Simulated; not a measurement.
# Ta3SiC2: what a guessed cell relaxes into, part 3 of 4

Where does this trial cell of Ta3SiC2 go when cell and atoms are let free?

DFT PBE, scalar-relativistic, plane waves, PAW. The steps go on from the part before.

## (4) Coarse relaxation, continued

The end of the coarse run is made exact in the group found at a tolerance of 0.06 Å and reduced to its primitive cell.

File input.yaml:

```yaml
crystal:
  lattice:
    - [2.214012094, -7.1944808189, 0.0]
    - [2.214012094, 7.1944808189, 0.0]
    - [0.0, 0.0, 3.0089179522]
  atoms:
    - { symbol: Ta, position: [0.1808500318, 0.8191499682, 0.0] }
    - { symbol: Ta, position: [0.8191499682, 0.1808500318, 0.0] }
    - { symbol: Ta, position: [0.0, 0.0, 0.5] }
    - { symbol: Si, position: [0.5, 0.5, 0.0] }
    - { symbol: C, position: [0.0, 0.5, 0.5] }
    - { symbol: C, position: [0.5, 0.0, 0.5] }
basis:
  ecutwfc: 420
kpoints:
  mp_grid: { grid: [4, 4, 6] }
hamiltonian:
  xc: pbe
scf:
  occupations: { method: gaussian, width: 0.1 }
  lower_state_search: "off"
output:
  forces: true
  stress: true
  eigenvalues: true
relax:
  adjacent_minimum: "off"
  f_tol: 0.04
  max_steps: 70
  cell: { stress_tol: 0.4 }
```

Started as:

```sh
$ dft run input.yaml --threads 1 --pin off --max-ram 2560MiB --backend cpu --events-out ev --progress --plain --runs-dir out
```

What it wrote:

```text
Warning: RAYON_NUM_THREADS=1 ignored (pool sized by the plan → 1); use --threads N
Engine: dft, aarch64-unknown-linux-gnu
Pseudopotentials: kind: paw
Pseudopotential: Ta, paw, valence charge 13, recommended cutoff 420 eV (normal), Ta.paw
Pseudopotential: Si, paw, valence charge 4, recommended cutoff 420 eV (normal), Si.paw
Pseudopotential: C, paw, valence charge 4, recommended cutoff 420 eV (normal), C.paw
Functional definition: PBE
  parameter kappa = 0.804
  parameter beta = 0.06672455060314922
  exchange = pbe_x(kappa = kappa, mu = beta*pi^2/3)
  correlation = pbe_c(beta = beta)
Crystal: 6 atoms, lattice volume = 95.856 Å³
Basis set: ecut = 420 eV, 1869 PW (Γ), exchange–correlation on 108×108×48 points (8 copies of the dense FFT grid, shifted against one another)
Bands: 32, of which v1, the nominal top of the filled ones, is band 26 counted from 1 (25 counted from 0)
Symmetry: 8 space group operations
Space group: Cmmm (ITA 65), of the structure as read, at distance tolerance 4.6e-5 Å
k-points: 28 of 96
Non-local potential: Ta, projectors of the file, l = 0: 3, l = 1: 2, l = 2: 2, l = 3: 1
Non-local potential: Si, projectors of the file, l = 0: 2, l = 1: 2, l = 2: 2
Non-local potential: C, projectors of the file, l = 0: 2, l = 1: 2, l = 2: 1
PAW form: soft (Blöchl's): semilocal exchange-correlation on the pseudo side does not see the compensation charge
PAW one-centre angular grid: Ta, 590 points (default); XC on 64 Gauss nodes
PAW one-centre angular grid: Si, 110 points (default); XC on 64 Gauss nodes
PAW one-centre angular grid: C, 110 points (default); XC on 64 Gauss nodes
Initial density: superposition of atomic densities (neutral atoms: chi_scale 0, normalization atom), corrected by the library's trained network
Initial wavefunctions: pseudopotential atomic-orbital guess
Functional: x = pbe(κ = 0.804, μ = 0.2195149727645171), c = pbe(β = 0.06672455060314922)
SCF iter   1: F=—  HF=-30932.975931 eV  |F-HF|=—  |Δ(HF+E_count)|=         —  Δρ=9.19e-3  dr2=2.80e-1  ethr=1.77e-3  ⟨swp⟩=6.2  Hψ=3899  notcnv=0
preconditioner: auto → Kerker (q_TF=auto, 2.456 Å⁻¹)  [metal: Δε(μ)=0.098 eV  Ē_g=6.553 eV  σ=0.100 eV  W_gap=0.44  n_scr=18 (ndim 8)  ℏωp=19.7 eV  f_vac=0.000  D(μ)=2.87/eV (n_scr^D=18)]
SCF iter   2: F=—  HF=-30932.948846 eV  |F-HF|=—  |Δ(HF+E_count)|=   2.71e-2  Δρ=4.38e-3  dr2=3.47e-2  ethr=5.49e-4  ⟨swp⟩=1.2  Hψ=1128  notcnv=0  defer=3
SCF iter   3: F=—  HF=-30932.943712 eV  |F-HF|=—  |Δ(HF+E_count)|=   5.13e-3  Δρ=1.98e-3  dr2=4.79e-3  ethr=6.80e-5  ⟨swp⟩=1.8  Hψ=888  notcnv=0  defer=3
SCF iter   4: F=—  HF=-30932.942608 eV  |F-HF|=—  |Δ(HF+E_count)|=   1.10e-3  Δρ=3.26e-4  dr2=2.01e-4  ethr=9.40e-6  ⟨swp⟩=2.0  Hψ=1193  notcnv=0  defer=3
SCF iter   5: F=—  HF=-30932.942596 eV  |F-HF|=—  |Δ(HF+E_count)|=   1.26e-5  Δρ=1.04e-4  dr2=1.01e-5  ethr=3.94e-7  ⟨swp⟩=2.1  Hψ=1206  notcnv=0  defer=3
SCF iter   6: F=—  HF=-30932.942518 eV  |F-HF|=—  |Δ(HF+E_count)|=   7.79e-5  Δρ=2.26e-5  dr2=5.65e-7  ethr=1.97e-8  ⟨swp⟩=2.1  Hψ=1244  notcnv=0  defer=4
SCF iter   7: F=-30932.942518 eV  HF=-30932.942518 eV  |F-HF|=1.00e-8  |Δ(HF+E_count)|=   2.64e-7  Δρ=6.66e-6  dr2=6.44e-8  ethr=1.96e-10  ⟨swp⟩=10.3  Hψ=3979  notcnv=0
SCF 1 converged in 7 iterations: F = -30932.942518 eV  dr2 = 6.44e-8
relax step   1: F+E_penalty+E_count = -30932.94251797 eV  Δ(F+E_penalty+E_count) = +0.000e0 eV  max|allowed force component| = 9.247e-2 eV/Å  Δτ_max = 0.0000 Å  P = +0.238 GPa  Ω = 95.856 Å³  (7 SCF iters, dr2 threshold 1.00e-7 eV, accepted)
Crystal: 6 atoms, lattice volume = 94.845 Å³
Basis set: ecut = 420 eV, 1835 PW (Γ), exchange–correlation on 108×108×48 points (8 copies of the dense FFT grid, shifted against one another)
Initial density: handed on by an earlier stage of this run
Initial wavefunctions: those handed on with the density
iter 1 solved again at ethr=2.21e-5 eV; its pass at ethr=3.10e-3 eV (dr2=1.13e-2 eV) is discarded
SCF iter   1: F=—  HF=-30932.937732 eV  |F-HF|=—  |Δ(HF+E_count)|=         —  Δρ=2.50e-3  dr2=1.22e-2  ethr=2.21e-5  ⟨swp⟩=1.4  Hψ=4755  notcnv=0
preconditioner: auto → Kerker (q_TF=auto, 2.460 Å⁻¹)  [metal: Δε(μ)=0.003 eV  Ē_g=6.578 eV  σ=0.100 eV  W_gap=0.02  n_scr=18 (ndim 8)  ℏωp=19.8 eV  f_vac=0.000  D(μ)=3.26/eV (n_scr^D=18)]
SCF iter   2: F=—  HF=-30932.936330 eV  |F-HF|=—  |Δ(HF+E_count)|=   1.40e-3  Δρ=1.34e-3  dr2=3.56e-3  ethr=2.21e-5  ⟨swp⟩=1.1  Hψ=898  notcnv=0
SCF iter   3: F=—  HF=-30932.935688 eV  |F-HF|=—  |Δ(HF+E_count)|=   6.42e-4  Δρ=1.95e-4  dr2=7.11e-5  ethr=6.99e-6  ⟨swp⟩=2.0  Hψ=1114  notcnv=0
SCF iter   4: F=—  HF=-30932.935592 eV  |F-HF|=—  |Δ(HF+E_count)|=   9.64e-5  Δρ=6.25e-5  dr2=5.61e-6  ethr=1.39e-7  ⟨swp⟩=2.0  Hψ=1229  notcnv=0
SCF iter   5: F=—  HF=-30932.935593 eV  |F-HF|=—  |Δ(HF+E_count)|=   4.99e-7  Δρ=2.00e-5  dr2=6.67e-7  ethr=1.10e-8  ⟨swp⟩=2.0  Hψ=1219  notcnv=0
SCF iter   6: F=-30932.935593 eV  HF=-30932.935593 eV  |F-HF|=1.11e-8  |Δ(HF+E_count)|=   1.85e-7  Δρ=5.32e-6  dr2=5.76e-8  ethr=1.18e-9  ⟨swp⟩=6.0  Hψ=3457  notcnv=0
SCF 2 converged in 6 iterations: F = -30932.935593 eV  dr2 = 5.76e-8
relax step   2: F+E_penalty+E_count = -30932.93559268 eV  Δ(F+E_penalty+E_count) = +6.925e-3 eV  max|allowed force component| = 2.650e-1 eV/Å  Δτ_max = 0.0154 Å  P = +1.126 GPa  Ω = 94.845 Å³  energy of the carried Pulay correction = +9.316e-4 eV  (6 SCF iters, dr2 threshold 6.00e-7 eV, rejected (line search))
Crystal: 6 atoms, lattice volume = 95.962 Å³
Basis set: ecut = 420 eV, 1855 PW (Γ), exchange–correlation on 108×108×48 points (8 copies of the dense FFT grid, shifted against one another)
iter 1 solved again at ethr=3.06e-5 eV; its pass at ethr=3.10e-3 eV (dr2=1.56e-2 eV) is discarded
SCF iter   1: F=—  HF=-30932.947026 eV  |F-HF|=—  |Δ(HF+E_count)|=         —  Δρ=2.22e-3  dr2=1.53e-2  ethr=3.06e-5  ⟨swp⟩=1.5  Hψ=4822  notcnv=0
preconditioner: auto → Kerker (q_TF=auto, 2.455 Å⁻¹)  [metal: Δε(μ)=0.050 eV  Ē_g=6.570 eV  σ=0.100 eV  W_gap=0.27  n_scr=18 (ndim 8)  ℏωp=19.7 eV  f_vac=0.000  D(μ)=3.20/eV (n_scr^D=18)]
SCF iter   2: F=—  HF=-30932.945775 eV  |F-HF|=—  |Δ(HF+E_count)|=   1.25e-3  Δρ=1.18e-3  dr2=4.71e-3  ethr=2.99e-5  ⟨swp⟩=1.0  Hψ=896  notcnv=0
SCF iter   3: F=—  HF=-30932.945166 eV  |F-HF|=—  |Δ(HF+E_count)|=   6.09e-4  Δρ=1.89e-4  dr2=8.70e-5  ethr=9.23e-6  ⟨swp⟩=2.0  Hψ=990  notcnv=0
SCF iter   4: F=—  HF=-30932.945150 eV  |F-HF|=—  |Δ(HF+E_count)|=   1.63e-5  Δρ=6.76e-5  dr2=7.02e-6  ethr=1.71e-7  ⟨swp⟩=2.0  Hψ=1215  notcnv=0
SCF iter   5: F=—  HF=-30932.945146 eV  |F-HF|=—  |Δ(HF+E_count)|=   3.28e-6  Δρ=2.04e-5  dr2=7.45e-7  ethr=1.38e-8  ⟨swp⟩=2.0  Hψ=1228  notcnv=0
SCF iter   6: F=—  HF=-30932.945075 eV  |F-HF|=—  |Δ(HF+E_count)|=   7.13e-5  Δρ=5.77e-6  dr2=5.50e-8  ethr=1.46e-9  ⟨swp⟩=2.0  Hψ=1272  notcnv=0
SCF iter   7: F=-30932.945075 eV  HF=-30932.945075 eV  |F-HF|=1.38e-9  |Δ(HF+E_count)|=   1.10e-8  Δρ=1.15e-6  dr2=3.25e-9  ethr=7.53e-12  ⟨swp⟩=4.2  Hψ=3979  notcnv=0
SCF 3 converged in 7 iterations: F = -30932.945075 eV  dr2 = 3.25e-9
relax step   3: F+E_penalty+E_count = -30932.94507500 eV  Δ(F+E_penalty+E_count) = -2.557e-3 eV  max|allowed force component| = 1.265e-2 eV/Å  Δτ_max = 0.0011 Å  P = -0.104 GPa  Ω = 95.962 Å³  energy of the carried Pulay correction = -9.740e-5 eV  (7 SCF iters, accepted)
Initial wavefunctions: pseudopotential atomic-orbital guess (no wavefunctions were taken with the density)
iter 1 solved again at ethr=7.91e-8 eV; its pass at ethr=3.10e-3 eV (dr2=4.03e-5 eV) is discarded
SCF iter   1: F=—  HF=-30932.945168 eV  |F-HF|=—  |Δ(HF+E_count)|=         —  Δρ=5.94e-5  dr2=9.88e-8  ethr=7.91e-8  ⟨swp⟩=4.1  Hψ=6402  notcnv=0
preconditioner: auto → Kerker (q_TF=auto, 2.455 Å⁻¹)  [metal: Δε(μ)=0.032 eV  Ē_g=6.561 eV  σ=0.100 eV  W_gap=0.18  n_scr=18 (ndim 8)  ℏωp=19.7 eV  f_vac=0.000  D(μ)=3.20/eV (n_scr^D=18)]
SCF iter   2: F=—  HF=-30932.945231 eV  |F-HF|=—  |Δ(HF+E_count)|=   6.31e-5  Δρ=3.03e-5  dr2=2.80e-8  ethr=1.94e-10  ⟨swp⟩=2.1  Hψ=1586  notcnv=0
iter 3 did not close the SCF: its close was put off for the readings that it lacked (scf_convergence_deferred on its scf_iter line)
SCF iter   3: F=-30932.945236 eV  HF=-30932.945236 eV  |F-HF|=2.40e-10  |Δ(HF+E_count)|=   5.19e-6  Δρ=7.66e-7  dr2=5.10e-10  ethr=5.49e-11  ⟨swp⟩=2.0  Hψ=1200  notcnv=0
iter 4 did not close the SCF: its close was put off for the readings that it lacked (scf_convergence_deferred on its scf_iter line)
SCF iter   4: F=-30932.945236 eV  HF=-30932.945236 eV  |F-HF|=3.27e-10  |Δ(HF+E_count)|=  1.38e-10  Δρ=3.66e-7  dr2=1.45e-10  ethr=1.00e-12  ⟨swp⟩=2.6  Hψ=1327  notcnv=0
iter 5 did not close the SCF: its close was put off for the readings that it lacked (scf_convergence_deferred on its scf_iter line)
SCF iter   5: F=-30932.945236 eV  HF=-30932.945236 eV  |F-HF|=1.46e-11  |Δ(HF+E_count)|=  3.53e-10  Δρ=8.57e-8  dr2=9.97e-12  ethr=1.00e-12  ⟨swp⟩=1.1  Hψ=899  notcnv=0
SCF iter   6: F=-30932.945236 eV  HF=-30932.945236 eV  |F-HF|=1.46e-11  |Δ(HF+E_count)|=  1.46e-11  Δρ=1.69e-8  dr2=6.09e-13  ethr=1.00e-12  ⟨swp⟩=2.3  Hψ=2226  notcnv=0
SCF 4 converged in 6 iterations: F = -30932.945236 eV  dr2 = 6.09e-13
relax step   4: F+E_penalty+E_count = -30932.94523645 eV  Δ(F+E_penalty+E_count) = -1.614e-4 eV  max|allowed force component| = 1.273e-2 eV/Å  Δτ_max = 0.0000 Å  P = -0.103 GPa  Ω = 95.962 Å³  stress off target by 2.39e-1 GPa  SCF on the basis re-selected at this cell (its energy is not comparable with the rows above)  (6 SCF iters)
basis re-selected at this cell: Δ(F+E_penalty+E_count) = -1.614e-4 eV, ΔP = +0.001 GPa vs the last step (what re-selecting the basis moved, of the pressure what is left beyond the Pulay correction that the steps carried, after the strain that the cell walked since its last selection, with what the two solves' SCF thresholds leave and, on support functions, any second-order correction that the steps lacked; it is no measure of the basis error at this ecutwfc). This SCF's stress stands 2.39e-1 GPa from its target on what of the cell is left free (relax.cell.stress_tol is 4.00e-1 GPa) and its largest allowed force component is 1.27e-2 eV/Å (relax.f_tol is 4.00e-2 eV/Å): within both
SCF converged after 6 iterations
Free energy (F): -30932.945236 eV
Harris-Foulkes:  -30932.945236 eV  (|F-HF|=1.46e-11)
Internal energy: -30932.929243 eV  (E = F + TS)
E sigma→0 (E₀):  -30932.937240 eV
Entropy (-TS):   -0.015993 eV (-2.666 meV/atom)
Fermi energy:    13.171318 eV
--- Per-component energies (eV) ---
  E_band       = -474.549574
  E_kinetic    = 1308.951391
  E_local      = -3018.184155  (includes V_loc(G=0)·N_el)
  E_nonlocal   = 124.067673
  E_hartree    = 1120.137163
  E_xc         = -804.801406
  E_vxc        = -775.416138  (∫ρ·V_xc dr)
  E_paw        = -25900.376558  (= ΣΔE_a)
  E_vpaw       = -354.243147  (= ΣTr[D̂ρ^β])
  E_aug_tail   = 0.000473  (compensation charges beyond the density's cutoff)
  E_ewald      = -3762.723824
  E_smearing   = -0.015993  (= −TS)
  E_closure    = -0.000000  (closes the sum)
  Σ components = -30932.945236   (vs F -30932.945236, Δ=0.00e0)
--- Forces (eV/Å), atoms counted from 1 ---
  atom   1  Ta     0.00000000    -0.01272976    -0.00000000
  atom   2  Ta    -0.00000000     0.01272976     0.00000000
  atom   3  Ta     0.00000000     0.00000000     0.00000000
  atom   4  Si     0.00000000     0.00000000     0.00000000
  atom   5  C      0.00000000     0.00000000     0.00000000
  atom   6  C      0.00000000    -0.00000000     0.00000000
  max |Σ_I F_I| component: 6.94e-18 eV/Å
--- Stress (GPa, compression-positive) ---
        0.004796      -0.000000       0.000000
       -0.000000      -0.075210      -0.000000
        0.000000      -0.000000      -0.238514
  P = ⅓ Tr σ = -0.1030 GPa (-1.030 kbar)
--- Band table (eV; the first three rows and the last of 28) ---
  k-point 0: bands = ["-54.6632", "-54.6290", "-54.4138", "-21.4963", "-21.4053", "-21.3001", "-21.1781", "-21.0763", "-20.9884", "-20.8852", "-20.7142", "-20.6249", "-0.0264", "3.7887", "4.5735", "5.7452", "7.3520", "10.0305", "10.1007", "10.2007", "10.9011", "11.0209", "11.4985", "11.9924", "12.2888", "13.1892", "14.3418", "15.1694", "15.5541", "15.5884", "15.6710", "16.2232"]
  k-point 1: bands = ["-54.6556", "-54.6217", "-54.4075", "-21.4766", "-21.4014", "-21.2578", "-21.1572", "-21.1392", "-21.0647", "-21.0570", "-20.7484", "-20.7072", "0.3871", "4.2561", "4.4027", "6.4178", "7.6981", "8.8645", "9.4705", "10.8760", "10.9237", "10.9436", "11.2509", "11.5900", "12.8352", "13.3226", "13.3877", "14.8784", "15.1253", "15.1818", "16.2627", "16.6370"]
  k-point 2: bands = ["-54.6403", "-54.6071", "-54.3951", "-21.4666", "-21.4370", "-21.3816", "-21.3750", "-21.1400", "-21.1132", "-21.0430", "-20.9606", "-20.7407", "1.2086", "4.0036", "5.5097", "7.1863", "7.8385", "8.8874", "9.2090", "9.8114", "10.0110", "10.4490", "10.5810", "11.5305", "12.6211", "13.8643", "14.3228", "14.5520", "15.3262", "15.8600", "16.9526", "16.9561"]
  k-point 27: bands = ["-54.6326", "-54.5998", "-54.3888", "-21.6276", "-21.4773", "-21.4170", "-21.3247", "-21.2853", "-21.0894", "-21.0337", "-20.9293", "-20.7822", "1.6136", "3.7896", "7.0041", "7.1343", "7.3344", "8.4690", "8.5988", "9.2126", "9.8101", "10.8743", "10.9347", "12.0300", "12.6608", "12.6999", "14.6880", "15.0587", "15.5555", "16.0470", "17.4491", "17.9090"]
--- Relaxed structure (3 steps of the walk, 2 accepted, 1 SCFs on fresh bases) ---
  F+E_penalty+E_count = -30932.94523645 eV   max|allowed force component| = 1.273e-2 eV/Å   (the final SCF, on the basis selected at the relaxed cell)
  cell:  # Å, volume = 95.9625 Å³
    - [2.225955236478879, -7.163067102560991, -6.759095115151827e-19]
    - [2.225955236478879, 7.163067102560991, -6.759095115151796e-19]
    - [-9.185840803545137e-19, 6.331125255871993e-34, 3.0092345538974583]
  atoms:
    - { symbol: Ta, position: [0.18077243175405927, 0.8192275682459407, -9.62964972193618e-35] }
    - { symbol: Ta, position: [0.8192275682459407, 0.18077243175405927, 9.62964972193618e-35] }
    - { symbol: Ta, position: [1.6851887013388314e-34, 1.5648180798146291e-34, 0.5] }
    - { symbol: Si, position: [0.5, 0.5, 0.0] }
    - { symbol: C, position: [-5.54079838286411e-17, 0.5, 0.5] }
    - { symbol: C, position: [0.5, -5.54079838286411e-17, 0.5] }
```

Wall time 20 s (1 thread of Arm Neoverse V2, shared host); peak memory 0.42 GiB.

Relaxation path:

| step | energy from step 1 (eV/cell) | largest force component (eV/Å) | pressure (GPa) | volume (Å³) |
| --- | --- | --- | --- | --- |
| 1 | 0.0000 | 0.0925 | 0.24 | 95.86 |
| 2 | 0.0069 | 0.2650 | 1.13 | 94.84 |
| 3 | -0.0026 | 0.0126 | -0.10 | 95.96 |
| 4 | -0.0027 | 0.0127 | -0.10 | 95.96 |

Step 1 is the start. Step 4 repeats the geometry before it on a plane-wave basis chosen anew for that cell, so its energy need not be comparable with the rows above. Step 2 was tried and not accepted.

Lengths and angles in the start's conventional setting:

|  | before | after | change |
| --- | --- | --- | --- |
| a (Å) | 4.428 | 4.452 | +0.5 % |
| b (Å) | 14.389 | 14.326 | -0.4 % |
| c (Å) | 3.009 | 3.009 | 0.0 % |
| volume (Å³/atom) | 15.98 | 15.99 | +0.1 % |
| shortest distance (Å) | 2.116 | 2.118 | +0.1 % |
| space group (0.01 Å) | Cmmm | Cmmm | same |

The run keeps the 8 symmetry operations of the start, so it could not have lowered the symmetry.

[end of part 3 of 4]
